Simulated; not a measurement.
**CH5GaS: a spread of methods and bases**

Aim: run CH5GaS under a spread of inputs, and see what each costs and gives.

The runs use an electronic-structure code, Gaussian basis; the settings change from run to run.

## (1) The relaxed structure

The structure was relaxed beforehand with PBE0-D4 in a triple-zeta def2 set.

SMILES `S[CH2][GaH2]`, 8 atoms, charge 0, spin multiplicity 1.

Atoms are counted from 1 here; the program's logs count them from 0.

Bond lengths: S1–C2 1.841 Å, S1–H4 1.343 Å, C2–Ga3 1.974 Å, C2–H5 1.088 Å, C2–H6 1.086 Å, Ga3–H7 1.566 Å, Ga3–H8 1.562 Å. Angles: C2–S1–H4 97.2°, S1–C2–Ga3 86.7°, S1–C2–H5 105.6°, S1–C2–H6 110.7°, Ga3–C2–H5 115.8°, Ga3–C2–H6 123.6°, H5–C2–H6 110.3°, C2–Ga3–H7 117.0°, C2–Ga3–H8 117.8°, H7–Ga3–H8 125.0°.

Geometry (Å):

| atom | x (Å) | y (Å) | z (Å) |
| --- | --- | --- | --- |
| S1 | -1.38493 | 0.59309 | 0.56201 |
| C2 | 0.37928 | 0.86840 | 0.11182 |
| Ga3 | 0.52368 | -1.09326 | -0.05303 |
| H4 | -1.85027 | 0.40456 | -0.68386 |
| H5 | 0.84196 | 1.30496 | 0.99507 |
| H6 | 0.45815 | 1.54974 | -0.73040 |
| H7 | 0.08514 | -1.72584 | -1.41667 |
| H8 | 0.94699 | -1.90165 | 1.21506 |

## (2) r2SCAN0/6-31G*

The input, in.yaml:

```yaml
crystal:
  periodic: [false, false, false]
  atoms:
    - {symbol: S, position_ang: [-1.384926, 0.593091, 0.562013]}
    - {symbol: C, position_ang: [0.379277, 0.868400, 0.111825]}
    - {symbol: Ga, position_ang: [0.523683, -1.093262, -0.053031]}
    - {symbol: H, position_ang: [-1.850265, 0.404559, -0.683861]}
    - {symbol: H, position_ang: [0.841960, 1.304964, 0.995067]}
    - {symbol: H, position_ang: [0.458149, 1.549743, -0.730403]}
    - {symbol: H, position_ang: [0.085142, -1.725840, -1.416669]}
    - {symbol: H, position_ang: [0.946990, -1.901646, 1.215059]}
basis:
  gaussian: {orbitals: "6-31G*"}
hamiltonian: {xc: {name: r2SCAN0}}
```

The run is started by

```
$ dft run in.yaml --threads 2 --pin off --events-out ev --progress --plain --max-ram 4352MiB
```

The program printed:

```text
Functional definition: r2SCAN0
  name "r2SCAN0"
  cite "Bursch, Neugebauer, Ehlert & Grimme, J. Chem. Phys. 156, 134105 (2022) doi:10.1063/5.0086040"
  cite "Furness, Kaplan, Ning, Perdew & Sun, J. Phys. Chem. Lett. 11, 8208 (2020) doi:10.1021/acs.jpclett.0c02405"
  cite "Furness, Kaplan, Ning, Perdew & Sun, J. Phys. Chem. Lett. 11, 9248 (2020) doi:10.1021/acs.jpclett.0c03077"
  parent r2scan
  parameter a = 0.25
  parameter k0 = 0.174
  parameter k1 = 0.065
  parameter a1 = 4.9479
  exchange = (1 - a)*r2scan_x(k0 = k0, k1 = k1, a1 = a1) + a*exact_x
  correlation = r2scan_c
782 factors; integrals over basis functions are off by at most 9.9e-4 eV
mean field evaluation 1: about -64317.7244 eV, gradient 3.5e1 eV
mean field evaluation 2: about -64316.2477 eV, gradient 4.2e1 eV
mean field evaluation 4: about -64320.3608 eV, gradient 5.5e-1 eV
mean field evaluation 8: about -64320.4520 eV, gradient 1.2e-1 eV
mean field evaluation 16: about -64320.4520 eV, gradient 3.6e-5 eV
mean field -64320.45202645 eV, -2363.7330140036 hartree, gradient 3.6e-5 eV, S^2 0.000000; 0 other end points of the search recorded, 0 dependent functions left out
reference -64320.45203764 eV, -2363.7330144149 hartree; 29, 29 occupied and 50, 50 virtual orbitals, 782 factors
Total energy: -64320.45203764 eV, -2363.7330144149 hartree
```

Wall time 2.6 s (2 threads of Arm Neoverse V2, shared host).

## (3) revPBE0/def2-mTZVP

Set apart from the defaults: D4 dispersion.

in.yaml, as its differences from that of step 2:

```diff
@@ -12,3 +12,4 @@
 basis:
-  gaussian: {orbitals: "6-31G*"}
-hamiltonian: {xc: {name: r2SCAN0}}
+  gaussian: {orbitals: def2-mTZVP}
+hamiltonian: {xc: {name: revPBE0}, dispersion: d4}
+output: {forces: true}
```

The command is unchanged.

The program printed:

```text
Functional definition: revPBE0
  name "revPBE0"
  cite "Zhang & Yang, Phys. Rev. Lett. 80, 890 (1998) doi:10.1103/PhysRevLett.80.890"
  cite "Adamo & Barone, J. Chem. Phys. 110, 6158 (1999) doi:10.1063/1.478522"
  cite "Perdew, Burke & Ernzerhof, Phys. Rev. Lett. 77, 3865 (1996) doi:10.1103/PhysRevLett.77.3865"
  parameter a = 0.25
  parameter kappa = 1.245
  parameter beta = 0.06672455060314922
  exchange = (1 - a)*pbe_x(kappa = kappa, mu = beta*pi^2/3) + a*exact_x
  correlation = pbe_c(beta = beta)
879 factors; integrals over basis functions are off by at most 1.0e-3 eV
mean field evaluation 1: about -64320.8248 eV, gradient 4.9e1 eV
mean field evaluation 2: about -64316.3778 eV, gradient 6.2e1 eV
mean field evaluation 4: about -64325.6363 eV, gradient 1.2e0 eV
mean field evaluation 8: about -64325.7291 eV, gradient 1.5e-1 eV
mean field evaluation 16: about -64325.7291 eV, gradient 1.4e-5 eV
mean field -64325.72913909 eV, -2363.9269443165 hartree, gradient 1.4e-5 eV, S^2 0.000000; 0 other end points of the search recorded, 0 dependent functions left out
the calculation of the forces begins
reference -64325.72917642 eV, -2363.9269456880 hartree; 29, 29 occupied and 63, 63 virtual orbitals, 879 factors
Total energy: -64326.14379937 eV, -2363.9421828005 hartree
Atom 0 at    -1.384926     0.593091     0.562013 Å, force    -0.339851     0.010544     0.321672 eV/Å
Atom 1 at     0.379277     0.868400     0.111825 Å, force     0.256531     0.092717    -0.053466 eV/Å
Atom 2 at     0.523683    -1.093262    -0.053031 Å, force     0.118040    -0.050233    -0.009493 eV/Å
Atom 3 at    -1.850265     0.404559    -0.683861 Å, force    -0.091819    -0.007565    -0.226489 eV/Å
Atom 4 at     0.841960     1.304964     0.995067 Å, force     0.037245     0.019804    -0.023403 eV/Å
Atom 5 at     0.458149     1.549743    -0.730403 Å, force     0.036585     0.021561    -0.003976 eV/Å
Atom 6 at     0.085142    -1.725840    -1.416669 Å, force    -0.039087    -0.037919    -0.075286 eV/Å
Atom 7 at     0.946990    -1.901646     1.215059 Å, force     0.022356    -0.048911     0.070440 eV/Å
Dipole moment:     0.048200     0.249851    -0.180787 e Å
```

Wall time 1.8 s (2 threads of Arm Neoverse V2, shared host).

Largest force 0.468 eV/Å, dipole 1.50 D.

## (4) SVWN5/x2c-TZVPPall

Options: density fitting with def2-universal-jkfit.

in.yaml, as its differences from that of step 3:

```diff
@@ -12,4 +12,3 @@
 basis:
-  gaussian: {orbitals: def2-mTZVP}
-hamiltonian: {xc: {name: revPBE0}, dispersion: d4}
-output: {forces: true}
+  gaussian: {orbitals: x2c-TZVPPall, fitting: {mean_field: def2-universal-jkfit}}
+hamiltonian: {xc: {name: SVWN5}}
```

Launched as before.

The program printed:

```text
Functional definition: SVWN5
  name "SVWN5"
  cite "Dirac, Proc. Camb. Phil. Soc. 26, 376 (1930) doi:10.1017/S0305004100016108"
  cite "Slater, Phys. Rev. 81, 385 (1951) doi:10.1103/PhysRev.81.385"
  cite "Vosko, Wilk & Nusair, Can. J. Phys. 58, 1200 (1980) doi:10.1139/p80-159"
  exchange = slater_x
  correlation = vwn5_c
559 factors; integrals over basis functions are off by at most 1.3e0 eV
mean field evaluation 1: about -64735.7203 eV, gradient 7.5e1 eV
mean field evaluation 2: about -64708.1759 eV, gradient 1.2e2 eV
mean field evaluation 4: about -64745.9701 eV, gradient 1.0e1 eV
mean field evaluation 8: about -64746.1452 eV, gradient 8.1e-2 eV
mean field evaluation 16: about -64746.1451 eV, gradient 2.9e-5 eV
mean field -64746.14506001 eV, -2379.3769444421 hartree, gradient 2.9e-5 eV, S^2 0.000000; 0 other end points of the search recorded, 0 dependent functions left out
reference -64746.14509754 eV, -2379.3769458211 hartree; 29, 29 occupied and 162, 162 virtual orbitals, 559 factors
Total energy: -64746.14509754 eV, -2379.3769458211 hartree
Relativity: scalar
```

It took 1.2 s on 2 threads of Arm Neoverse V2, shared host.

## (5) wB97X/aug-pcseg-2

Options: atoms shaken by 0.08 Å.

The input, in.yaml:

```yaml
crystal:
  periodic: [false, false, false]
  atoms:
    - {symbol: S, position_ang: [-1.340861, 0.627695, 0.506381]}
    - {symbol: C, position_ang: [0.400122, 0.920372, 0.246446]}
    - {symbol: Ga, position_ang: [0.593367, -1.187111, 0.060511]}
    - {symbol: H, position_ang: [-1.735319, 0.513544, -0.823400]}
    - {symbol: H, position_ang: [1.001336, 1.291122, 1.006161]}
    - {symbol: H, position_ang: [0.373718, 1.650542, -0.694733]}
    - {symbol: H, position_ang: [0.073005, -1.665802, -1.387746]}
    - {symbol: H, position_ang: [1.084624, -1.930056, 1.151836]}
basis:
  gaussian: {orbitals: aug-pcseg-2}
hamiltonian: {xc: {name: wB97X}}
```

Launched as before.

The program printed:

```text
Functional definition: wB97X
  name "wB97X"
  cite "Chai & Head-Gordon, J. Chem. Phys. 128, 084106 (2008) doi:10.1063/1.2834918"
  cite "Becke, J. Chem. Phys. 107, 8554 (1997) doi:10.1063/1.475007"
  parameter omega = 0.3/bohr
  parameter cx = 0.157706
  parameter cx1 = 0.726479
  parameter cx2 = 1.04760
  parameter cx3 = -5.70635
  parameter cx4 = 13.2794
  parameter css1 = -4.33879
  parameter css2 = 18.2308
  parameter css3 = -31.7430
  parameter css4 = 17.2901
  parameter cos1 = 2.37031
  parameter cos2 = -11.3995
  parameter cos3 = 6.58405
  parameter cos4 = -3.78132
  # The coefficients of nought are those of the uniform gas.
  exchange = spin_sum(e_x_unif_sr(omega)*poly(b97_u_x, 1 - cx, cx1, cx2, cx3, cx4)) + cx*exact_x_sr(omega)
      + exact_x_lr(omega)
  correlation = spin_sum(e_c_pw_same_spin*poly(b97_u_same, 1, css1, css2, css3, css4))
      + integral(e_c_pw_opposite_spin*poly(b97_u_opposite, 1, cos1, cos2, cos3, cos4))
1301 factors; their error is unknown
521 factors; integrals over basis functions are off by at most 2.2e-5 eV
mean field evaluation 1: about -64329.9031 eV, gradient 3.9e1 eV
mean field evaluation 2: about -64330.6182 eV, gradient 3.5e1 eV
mean field evaluation 4: about -64333.4750 eV, gradient 7.1e-1 eV
mean field evaluation 8: about -64333.6049 eV, gradient 2.7e-1 eV
mean field evaluation 16: about -64333.6050 eV, gradient 5.1e-5 eV
mean field -64333.60498997 eV, -2364.2163764978 hartree, gradient 5.2e-5 eV, S^2 0.000000; 0 other end points of the search recorded, 0 dependent functions left out
reference -64333.60493502 eV, -2364.2163744783 hartree; 29, 29 occupied and 241, 241 virtual orbitals, 1301 factors
Total energy: -64333.60493502 eV, -2364.2163744783 hartree
```

It took 16 s on 2 threads of Arm Neoverse V2, shared host; peak memory 0.82 GiB.

## (6) PBE-QIDH/def2-mTZVP

This run has atoms shaken by 0.08 Å, a grid of angular degree 11, high accuracy.

The input, in.yaml:

```yaml
crystal:
  periodic: [false, false, false]
  atoms:
    - {symbol: S, position_ang: [-1.375848, 0.722754, 0.515196]}
    - {symbol: C, position_ang: [0.348099, 0.799737, 0.211378]}
    - {symbol: Ga, position_ang: [0.359250, -1.049271, -0.010924]}
    - {symbol: H, position_ang: [-1.938308, 0.297787, -0.731590]}
    - {symbol: H, position_ang: [0.708486, 1.270562, 1.009396]}
    - {symbol: H, position_ang: [0.463294, 1.548923, -0.583205]}
    - {symbol: H, position_ang: [0.109928, -1.753827, -1.546244]}
    - {symbol: H, position_ang: [0.958681, -1.924280, 1.190427]}
basis:
  gaussian: {orbitals: def2-mTZVP, final_grid: {core_spheres: 5, valence_spheres: 4, degree: 11}}
hamiltonian: {xc: {name: PBE-QIDH}}
accuracy: high
```

Launched as before.

The program printed:

```text
Functional definition: PBE-QIDH
  name "PBE-QIDH"
  cite "Brémond, Sancho-García, Pérez-Jiménez & Adamo, J. Chem. Phys. 141, 031101 (2014) doi:10.1063/1.4890314"
  cite "Perdew, Burke & Ernzerhof, Phys. Rev. Lett. 77, 3865 (1996) doi:10.1103/PhysRevLett.77.3865"
  parameter a = 3^(-1/3)
  parameter c = 1/3
  exchange = (1 - a)*pbe_x + a*exact_x
  correlation = (1 - c)*pbe_c + c*(mp2_os + mp2_ss)
1885 factors; integrals over basis functions are off by at most 4.6e-9 eV
mean field evaluation 1: about -64298.4657 eV, gradient 3.3e1 eV
mean field evaluation 2: about -64298.4653 eV, gradient 3.3e1 eV
mean field evaluation 4: about -64300.8940 eV, gradient 2.5e0 eV
mean field evaluation 8: about -64300.9108 eV, gradient 5.2e-2 eV
mean field evaluation 16: about -64300.9109 eV, gradient 1.7e-5 eV
mean field -64300.91085167 eV, -2363.0148890763 hartree, gradient 3.4e-8 eV, S^2 0.000000; 0 other end points of the search recorded, 0 dependent functions left out
15 core orbitals not correlated: weight in the atoms' cores, before any rotation towards them, 1.000 or more for the frozen orbitals, at most 0.000 for the correlated occupied ones
reference -64300.91085316 eV, -2363.0148891309 hartree; 14, 14 occupied and 63, 63 virtual orbitals, 1885 factors
second order -14.37713194 eV of doubles, -0.00000000 eV of singles
Total energy: -64305.70323047 eV, -2363.1910057487 hartree
```

It took 2.4 s on 2 threads of Arm Neoverse V2, shared host; peak memory 0.28 GiB.

(Part 1 of 2 ends here.)
